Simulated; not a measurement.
# H8N2OSi2: single points with varied inputs, part 2 of 2

Gaussian basis; the settings change from run to run. The steps go on from the part before.

## (6) SPW92/def2-SVP

This run has charge -1, multiplicity 2, density fitting with def2-universal-jkfit, a grid of angular degree 23.

in.yaml reads:

```yaml
crystal:
  periodic: [false, false, false]
  atoms:
    - {symbol: N, position_ang: [-0.883223, 1.375045, -1.056460]}
    - {symbol: Si, position_ang: [0.218104, 0.276876, -0.357363]}
    - {symbol: N, position_ang: [1.146810, 1.168475, 0.762482]}
    - {symbol: O, position_ang: [0.970642, -0.331062, -1.698929]}
    - {symbol: Si, position_ang: [-0.684019, -1.517564, 0.872297]}
    - {symbol: H, position_ang: [-1.446701, 1.980200, -0.484624]}
    - {symbol: H, position_ang: [-1.312554, 1.170945, -1.943043]}
    - {symbol: H, position_ang: [1.618523, 0.728818, 1.534404]}
    - {symbol: H, position_ang: [1.573725, 2.044680, 0.504748]}
    - {symbol: H, position_ang: [1.498346, -1.120990, -1.579114]}
    - {symbol: H, position_ang: [-1.450162, -2.435690, -0.017149]}
    - {symbol: H, position_ang: [-1.606115, -1.040448, 1.940964]}
    - {symbol: H, position_ang: [0.377125, -2.333785, 1.536588]}
basis:
  gaussian: {orbitals: def2-SVP, fitting: {mean_field: def2-universal-jkfit}, final_grid: {core_spheres: 8, valence_spheres: 7, degree: 23}}
total_charge: -1
magnetization: {spin_polarized: true, initial_magnetization: 1}
hamiltonian: {xc: {name: SPW92}}
output: {forces: true}
```

Started as:

```console
dft run in.yaml --threads 4 --pin off --events-out ev --progress --plain --max-ram 10444MiB
```

What it wrote (excerpt; [...] marks lines left out):

```text
Functional definition: SPW92
  name "SPW92"
  cite "Dirac, Proc. Camb. Phil. Soc. 26, 376 (1930) doi:10.1017/S0305004100016108"
  cite "Slater, Phys. Rev. 81, 385 (1951) doi:10.1103/PhysRev.81.385"
  cite "Perdew & Wang, Phys. Rev. B 45, 13244 (1992) doi:10.1103/PhysRevB.45.13244"
[...]
631 factors; integrals over basis functions are off by at most 3.4e-1 eV
[...]
mean field -20800.59544526 eV, -764.4077834634 hartree, gradient 4.6e-6 eV, S^2 0.750498; 8 other end points of the search recorded, 0 dependent functions left out
[...]
reference -20800.59547656 eV, -764.4077846134 hartree; 30, 29 occupied and 88, 89 virtual orbitals, 631 factors
Total energy: -20800.59547656 eV, -764.4077846134 hartree
Atom 0 at    -0.883223     1.375045    -1.056460 Å, force     0.288211     0.814542    -0.478864 eV/Å
[...]
Atom 3 at     0.970642    -0.331062    -1.698929 Å, force    -0.836042     1.792329    -1.651707 eV/Å
Atom 4 at    -0.684019    -1.517564     0.872297 Å, force     0.961486     1.291037    -1.488758 eV/Å
Atom 5 at    -1.446701     1.980200    -0.484624 Å, force    -0.442404     0.338400     0.533229 eV/Å
Atom 6 at    -1.312554     1.170945    -1.943043 Å, force    -0.249611    -0.242270    -0.605091 eV/Å
Atom 7 at     1.618523     0.728818     1.534404 Å, force     0.427507    -0.653486     0.670621 eV/Å
Atom 8 at     1.573725     2.044680     0.504748 Å, force     0.453011     1.057278    -0.319571 eV/Å
Atom 9 at     1.498346    -1.120990    -1.579114 Å, force     0.769932    -1.613404     0.718473 eV/Å
Atom 10 at    -1.450162    -2.435690    -0.017149 Å, force    -0.115183    -0.630429    -0.438553 eV/Å
Atom 11 at    -1.606115    -1.040448     1.940964 Å, force    -0.510727     0.137429     1.307563 eV/Å
Atom 12 at     0.377125    -2.333785     1.536588 Å, force    -0.094149    -0.658544     0.712001 eV/Å
Dipole moment:    -0.107009     0.690310    -0.201356 e Å
```

Run time: 2.9 s. Hardware: 4 threads of Arm Neoverse V2, shared host.

Largest force 2.577 eV/Å, ⟨S²⟩ 0.750.

## (7) wB97X-V/x2c-TZVPPall

in.yaml, as its differences from that of step 6:

```diff
@@ -17,6 +17,4 @@
 basis:
-  gaussian: {orbitals: def2-SVP, fitting: {mean_field: def2-universal-jkfit}, final_grid: {core_spheres: 8, valence_spheres: 7, degree: 23}}
-total_charge: -1
-magnetization: {spin_polarized: true, initial_magnetization: 1}
-hamiltonian: {xc: {name: SPW92}}
+  gaussian: {orbitals: x2c-TZVPPall}
+hamiltonian: {xc: {name: wB97X-V}}
 output: {forces: true}
```

Same command.

What it wrote (excerpt; [...] marks lines left out):

```text
Functional definition: wB97X-V
  name "wB97X-V"
  cite "Mardirossian & Head-Gordon, Phys. Chem. Chem. Phys. 16, 9904 (2014) doi:10.1039/C3CP54374A"
  cite "Becke, J. Chem. Phys. 107, 8554 (1997) doi:10.1063/1.475007"
  cite "Vydrov & Van Voorhis, J. Chem. Phys. 133, 244103 (2010) doi:10.1063/1.3521275"
[...]
      + integral(e_c_pw_opposite_spin*poly(b97_u_opposite, cos0, cos1)) + vv10(b, c)
1537 factors; their error is unknown
359 factors; integrals over basis functions are off by at most 1.1e-5 eV
[...]
mean field -20950.76227615 eV, -769.9263127116 hartree, gradient 4.6e-5 eV, S^2 0.000000; 0 other end points of the search recorded, 0 dependent functions left out
[...]
reference -20950.76227381 eV, -769.9263126258 hartree; 29, 29 occupied and 260, 260 virtual orbitals, 1537 factors
Total energy: -20950.76227381 eV, -769.9263126258 hartree
Relativity: scalar
[...]
Atom 3 at     0.970642    -0.331062    -1.698929 Å, force     0.074659    -0.071713    -0.055039 eV/Å
Atom 4 at    -0.684019    -1.517564     0.872297 Å, force    -0.032375    -0.058658     0.024732 eV/Å
Atom 5 at    -1.446701     1.980200    -0.484624 Å, force    -0.030704     0.038376     0.007181 eV/Å
Atom 6 at    -1.312554     1.170945    -1.943043 Å, force    -0.022712     0.012799    -0.031567 eV/Å
Atom 7 at     1.618523     0.728818     1.534404 Å, force     0.032709    -0.000596     0.037192 eV/Å
Atom 8 at     1.573725     2.044680     0.504748 Å, force     0.015529     0.020952     0.012305 eV/Å
Atom 9 at     1.498346    -1.120990    -1.579114 Å, force     0.008413     0.002921    -0.032441 eV/Å
Atom 10 at    -1.450162    -2.435690    -0.017149 Å, force     0.024971     0.031045     0.031240 eV/Å
Atom 11 at    -1.606115    -1.040448     1.940964 Å, force     0.033892    -0.010568    -0.040011 eV/Å
Atom 12 at     0.377125    -2.333785     1.536588 Å, force    -0.030492     0.038709    -0.028497 eV/Å
Dipole moment:     0.132881     0.098346     0.108124 e Å
```

Run time: 13 s. Hardware: 4 threads of Arm Neoverse V2, shared host; peak memory 1.2 GiB.

Largest force 0.123 eV/Å, dipole 0.95 D.

## (8) LC-wPBE/def2-mTZVP

Options: atoms shaken by 0.15 Å.

in.yaml reads:

```yaml
crystal:
  periodic: [false, false, false]
  atoms:
    - {symbol: N, position_ang: [-0.851839, 1.224376, -1.192231]}
    - {symbol: Si, position_ang: [0.424631, 0.123041, -0.265539]}
    - {symbol: N, position_ang: [1.004769, 1.275521, 0.916997]}
    - {symbol: O, position_ang: [0.975061, -0.237928, -1.992582]}
    - {symbol: Si, position_ang: [-0.526196, -1.565204, 0.511420]}
    - {symbol: H, position_ang: [-1.265045, 1.733865, -0.335590]}
    - {symbol: H, position_ang: [-0.813676, 1.089529, -1.772823]}
    - {symbol: H, position_ang: [1.879184, 0.663376, 1.354694]}
    - {symbol: H, position_ang: [1.309941, 1.950683, 0.463248]}
    - {symbol: H, position_ang: [1.563134, -0.766907, -1.546017]}
    - {symbol: H, position_ang: [-1.656316, -2.316742, 0.173676]}
    - {symbol: H, position_ang: [-1.633678, -1.284078, 1.843969]}
    - {symbol: H, position_ang: [0.355318, -2.437618, 1.524969]}
basis:
  gaussian: {orbitals: def2-mTZVP}
hamiltonian: {xc: {name: LC-wPBE}}
```

The command is unchanged.

What it wrote (excerpt; [...] marks lines left out):

```text
Functional definition: LC-wPBE
  name "LC-wPBE"
  cite "Vydrov & Scuseria, J. Chem. Phys. 125, 234109 (2006) doi:10.1063/1.2409292"
  cite "Heyd & Scuseria, J. Chem. Phys. 120, 7274 (2004) doi:10.1063/1.1668634"
  cite "Ernzerhof & Perdew, J. Chem. Phys. 109, 3313 (1998) doi:10.1063/1.476928"
  cite "Perdew, Burke & Ernzerhof, Phys. Rev. Lett. 77, 3865 (1996) doi:10.1103/PhysRevLett.77.3865"
  parent pbe
[...]
1208 factors; their error is unknown
489 factors; integrals over basis functions are off by at most 1.7e-5 eV
[...]
mean field -20892.04672333 eV, -767.7685559446 hartree, gradient 4.7e-5 eV, S^2 0.000000; 0 other end points of the search recorded, 0 dependent functions left out
reference -20892.04672334 eV, -767.7685559449 hartree; 29, 29 occupied and 101, 101 virtual orbitals, 1208 factors
Total energy: -20892.04672334 eV, -767.7685559449 hartree
```

Wall time 1.6 s (4 threads of Arm Neoverse V2, shared host).

## (9) r2SCAN50/def2-TZVPP

in.yaml reads:

```yaml
crystal:
  periodic: [false, false, false]
  atoms:
    - {symbol: N, position_ang: [-0.883223, 1.375045, -1.056460]}
    - {symbol: Si, position_ang: [0.218104, 0.276876, -0.357363]}
    - {symbol: N, position_ang: [1.146810, 1.168475, 0.762482]}
    - {symbol: O, position_ang: [0.970642, -0.331062, -1.698929]}
    - {symbol: Si, position_ang: [-0.684019, -1.517564, 0.872297]}
    - {symbol: H, position_ang: [-1.446701, 1.980200, -0.484624]}
    - {symbol: H, position_ang: [-1.312554, 1.170945, -1.943043]}
    - {symbol: H, position_ang: [1.618523, 0.728818, 1.534404]}
    - {symbol: H, position_ang: [1.573725, 2.044680, 0.504748]}
    - {symbol: H, position_ang: [1.498346, -1.120990, -1.579114]}
    - {symbol: H, position_ang: [-1.450162, -2.435690, -0.017149]}
    - {symbol: H, position_ang: [-1.606115, -1.040448, 1.940964]}
    - {symbol: H, position_ang: [0.377125, -2.333785, 1.536588]}
basis:
  gaussian: {orbitals: def2-TZVPP}
hamiltonian: {xc: {name: r2SCAN50}}
output: {forces: true}
```

Launched as before.

What it wrote (excerpt; [...] marks lines left out):

```text
Functional definition: r2SCAN50
  name "r2SCAN50"
  cite "Bursch, Neugebauer, Ehlert & Grimme, J. Chem. Phys. 156, 134105 (2022) doi:10.1063/5.0086040"
  cite "Furness, Kaplan, Ning, Perdew & Sun, J. Phys. Chem. Lett. 11, 8208 (2020) doi:10.1021/acs.jpclett.0c02405"
  cite "Furness, Kaplan, Ning, Perdew & Sun, J. Phys. Chem. Lett. 11, 9248 (2020) doi:10.1021/acs.jpclett.0c03077"
  parent r2scan
[...]
1607 factors; their error is unknown
[...]
mean field -20912.97783412 eV, -768.5377600786 hartree, gradient 7.8e-6 eV, S^2 0.000000; 0 other end points of the search recorded, 0 dependent functions left out
[...]
reference -20912.97784269 eV, -768.5377603933 hartree; 29, 29 occupied and 260, 260 virtual orbitals, 1607 factors
Total energy: -20912.97784269 eV, -768.5377603933 hartree
Atom 0 at    -0.883223     1.375045    -1.056460 Å, force    -0.176168    -0.093737     0.038921 eV/Å
[...]
Atom 3 at     0.970642    -0.331062    -1.698929 Å, force     0.151898    -0.392444     0.606933 eV/Å
Atom 4 at    -0.684019    -1.517564     0.872297 Å, force    -0.063200    -0.112237     0.056978 eV/Å
Atom 5 at    -1.446701     1.980200    -0.484624 Å, force     0.254293    -0.284604    -0.283549 eV/Å
Atom 6 at    -1.312554     1.170945    -1.943043 Å, force     0.195554     0.104412     0.425174 eV/Å
Atom 7 at     1.618523     0.728818     1.534404 Å, force    -0.206182     0.224158    -0.369381 eV/Å
Atom 8 at     1.573725     2.044680     0.504748 Å, force    -0.192671    -0.419170     0.134456 eV/Å
Atom 9 at     1.498346    -1.120990    -1.579114 Å, force    -0.381811     0.592200    -0.114497 eV/Å
Atom 10 at    -1.450162    -2.435690    -0.017149 Å, force     0.113065     0.135757     0.132212 eV/Å
Atom 11 at    -1.606115    -1.040448     1.940964 Å, force     0.141188    -0.062797    -0.162914 eV/Å
Atom 12 at     0.377125    -2.333785     1.536588 Å, force    -0.148532     0.131165    -0.103911 eV/Å
Dipole moment:     0.132165     0.092335     0.117732 e Å
```

Run time: 8.5 s. Hardware: 4 threads of Arm Neoverse V2, shared host; peak memory 0.98 GiB.

Largest force 0.739 eV/Å, dipole 0.96 D.

## (10) All runs side by side

```tsv
level	charge	multiplicity	geometry	functions	energy (eV)	time
B3LYP/cc-pVTZ-DK	0	1	shaken	270	-20912.596	20 s
HSE06/def2-SVPD	0	1	relaxed	175	-20894.418	6 s
PBE/def2-TZVPD	1	2	relaxed	272	-20895.779	20 s
B97M-V/STO-3G	0	1	relaxed	41	-20660.977	3 s
SPW92/def2-SVP	-1	2	relaxed	118	-20800.595	2.9 s
wB97X-V/x2c-TZVPPall	0	1	relaxed	289	-20950.762	13 s
LC-wPBE/def2-mTZVP	0	1	shaken	130	-20892.047	1.6 s
r2SCAN50/def2-TZVPP	0	1	relaxed	289	-20912.978	8.5 s
```

## (11) Outcome

This closing draws on all 2 parts.

```
                                         quantity                      value
                                             runs                          8
                                         quickest  LC-wPBE/def2-mTZVP, 1.6 s
                                          slowest     B3LYP/cc-pVTZ-DK, 20 s
spread of total energies, same state and geometry                   289.8 eV
                  dipole, same state and geometry             0.70 to 0.96 D
```

In words: Run time spans a factor of 12, from LC-wPBE/def2-mTZVP to B3LYP/cc-pVTZ-DK. The jobs differ in tasks and options as well as level. Total energies at one charge and spin differ by 290 eV between levels, so only differences within one level mean anything. Some of these runs are scalar-relativistic and others not, which shifts the totals of all-electron atoms past neon by several eV an atom and more; core potentials, where a basis has them, take the core out of the total altogether. At the PBE0-D4/def2-TZVP geometry and in the same state, the sound runs without point charges leave forces up to 3.56 eV/Å (B97M-V/STO-3G). At that geometry and state the dipole changes by 37 % between the lowest and highest value.
